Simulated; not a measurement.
Zr3Ag, space group P4/mmm, an SCF with some post-processing

With the program's Python interface.

Interactive session:
```pycon
>>> from collections import Counter
>>> from pathlib import Path
>>> import warnings
>>> import dft
>>> import matplotlib.pyplot as plt
>>> import numpy as np
>>> from pymatgen.core import Structure
>>> warnings.simplefilter("ignore", dft.DeckWarning)
>>> lattice = dft.Lattice.of(
...     (4.566, 0.0, 0.0),
...     (0.0, 4.566, 0.0),
...     (0.0, 0.0, 3.986),
... )
>>> sites = [
...     ("Zr", (0.5, 0.5, 0.0)),
...     ("Zr", (0.0, 0.5, 0.5)),
...     ("Zr", (0.5, 0.0, 0.5)),
...     ("Ag", (0.0, 0.0, 0.0)),
... ]
>>> system = dft.Crystal(lattice=lattice)
>>> for symbol, position in sites:
...     system = system.atom(symbol, position)
...
>>> base = (
...     system.calculation()
...     .occupations("methfessel_paxton", width=0.02)
...     .initial_density(normalization="cell")
...     .functional("pbe", dispersion="d3bjatm")
...     .kpoints(3, 3, 4)
...     .compute(density=True, potential=True, output_files={"volumetric_format": ["xsf", "npy"]}, density_of_states={"energy_step": 0.1, "method": "smearing", "broadening_width": 0.15, "projected": True})
...     .xc_energy_on_converged_density(["lda", "revpbe", "rpbe"])
... )
>>> done = base.run()

>>> data = done.report
>>> data["kpoints_frac"][:4]
[[0.0, 0.0, 0.0], [0.0, 0.0, 0.25], [0.0, 0.0, -0.5], [0.0, 0.3333333333333333, 0.0]]
>>> {key: value for key, value in data.items() if isinstance(value, (int, float)) and "ev" in key}
{'gap_by_band_count_ev': -1.1295433764431344, 'fermi_energy_ev': 15.297060177650145, 'harris_foulkes_ev': -20143.951417265875, 'free_energy_ev': -20143.951417256732, 'internal_energy_ev': -20143.95114188043, 'lagrangian_ev': -20143.951417256732, 'energy_sigma0_ev': -20143.951348412655, 'lagrangian_sigma0_ev': -20143.951348412655, 'lagrangian_above_aufbau_ev': -0.0003811550383893258, 'entropy_ts_ev': 0.00027537630505693157, 'loop_fermi_energy_ev': 15.297060177650145, 'occupations_fermi_energy_ev': 15.297060177648785}
>>> print("%-22s %14.5f eV" % ("F = E - TS", data["free_energy_ev"]))
F = E - TS               -20143.95142 eV
>>> print("%-22s %14.5f eV" % ("E", data["internal_energy_ev"]))
E                        -20143.95114 eV
>>> print("%-22s %14.5f eV" % ("Harris-Foulkes", data["harris_foulkes_ev"]))
Harris-Foulkes           -20143.95142 eV
>>> print("%-22s %14.5f eV" % ("Fermi level", data["fermi_energy_ev"]))
Fermi level                  15.29706 eV
>>> folder = Path(done.write_results("volumes"))
>>> print(sorted(path.name for path in folder.iterdir()))
['dos.tsv', 'fields.json', 'pdos.tsv', 'rho.npy', 'rho.xsf', 'rho_z.tsv', 'v_es.npy', 'v_es.xsf', 'v_tot.npy', 'v_tot.xsf', 'v_z.tsv']
>>> head = (folder / "rho.xsf").read_text().split("BEGIN_BLOCK")[0]
>>> print(head)
CRYSTAL
PRIMVEC
    4.566000    0.000000    0.000000
    0.000000    4.566000    0.000000
    0.000000    0.000000    3.986000
PRIMCOORD
    4    1
   40    2.283000    2.283000    0.000000
   40    0.000000    2.283000    1.993000
   40    2.283000    0.000000    1.993000
   47    0.000000    0.000000    0.000000
>>> final = Structure(done.lattice.cell_ang, [s.symbol for s in done.lattice.sites], [s.position_frac for s in done.lattice.sites])
>>> # first shell of each atom, within 15 % of its shortest distance
>>> shortest = {}
>>> for site, neighbours in zip(final, final.get_all_neighbors(5.0)):
...     for other in neighbours:
...         pair = "-".join(sorted((site.specie.symbol, other.specie.symbol)))
...         shortest[pair] = min(shortest.get(pair, 9e9), other.nn_distance)
...
>>> for pair, distance in sorted(shortest.items(), key=lambda item: item[1]):
...     print(f"shortest {pair:6s} {distance:.4f} A")
...
shortest Zr-Zr  3.0305 A
shortest Ag-Zr  3.0305 A
shortest Ag-Ag  3.9860 A
>>> dos = done.density_of_states()
>>> energy = np.asarray(dos.energies_ev) - dos.fermi_ev
>>> projected = done.projected_density_of_states()
>>> fig, ax = plt.subplots(figsize=(5, 3.4))
>>> for name in sorted({site.species for site in projected.sites}):
...     curve = sum(np.sum(part.g_bin_mean_per_ev, axis=0) for site in projected.sites if site.species == name for shell in site.shells for part in shell.curves)
...     ax.plot(energy, curve, label=name)
...     window = (energy > -4) & (energy <= 0)
...     print(f"{name}: {curve[window].sum() * (energy[1] - energy[0]):.3f} projected states in the 4 eV under E_F")
...
[<matplotlib.lines.Line2D object at 0x...>]
Ag: 1.053 projected states in the 4 eV under E_F
[<matplotlib.lines.Line2D object at 0x...>]
Zr: 10.516 projected states in the 4 eV under E_F
>>> ax.set(xlim=(-8, 6), xlabel="E - E_F (eV)", ylabel="states/eV")
[(-8.0, 6.0), Text(0.5, 0, 'E - E_F (eV)'), Text(0, 0.5, 'states/eV')]
>>> ax.legend()
<matplotlib.legend.Legend object at 0x...>
>>> fig.savefig("pdos.png", dpi=100)
>>> print("other functionals on this density (not self-consistent, eV)")
other functionals on this density (not self-consistent, eV)
>>> for entry in data.get("xc_energy_on_converged_density", []):
...     print(entry["functional"], {k: round(v, 3) for k, v in entry.items() if isinstance(v, float)})
...
lda {'e_xc_with_core_ev': -12948.404}
revpbe {'e_xc_with_core_ev': -13419.994}
rpbe {'e_xc_with_core_ev': -13428.157}
```

Reading the output:
- These settings explore the input space; cutoff and mesh may be short of convergence.
- No spin polarisation was allowed.
- Dispersion corrections can be off by several per cent in the lattices of metals, and by several GPa in the pressure at a fixed cell.
- For a metal this k-point mesh is coarse: on a finer one energies can move by several to tens of meV an atom and pressures by half a GPa or more, differences at one mesh by less.
- An absolute Fermi energy rests on an arbitrary zero of the periodic potential and has no direct meaning.
- A gap by band count of zero or less means overlapping bands, a metal, and at an odd count of electrons it is no gap at all.
- The starting cell is as deposited in a crystallographic database; the results hold for this polymorph, which needn't be the stable one.
- Gaps and levels are Kohn-Sham values on a finite set of k-points, without spin-orbit coupling.
- The computed bands are complete only to about 2.2 eV above the Fermi level; beyond that the density of states is undercounted.
- Finished in 3.1 s on 1 thread of Intel(R) Xeon(R) 6975P-C (Granite Rapids), on a shared host, peak memory 0.46 GiB.

(Lines on the test bed's own set-up are left out of the output.)
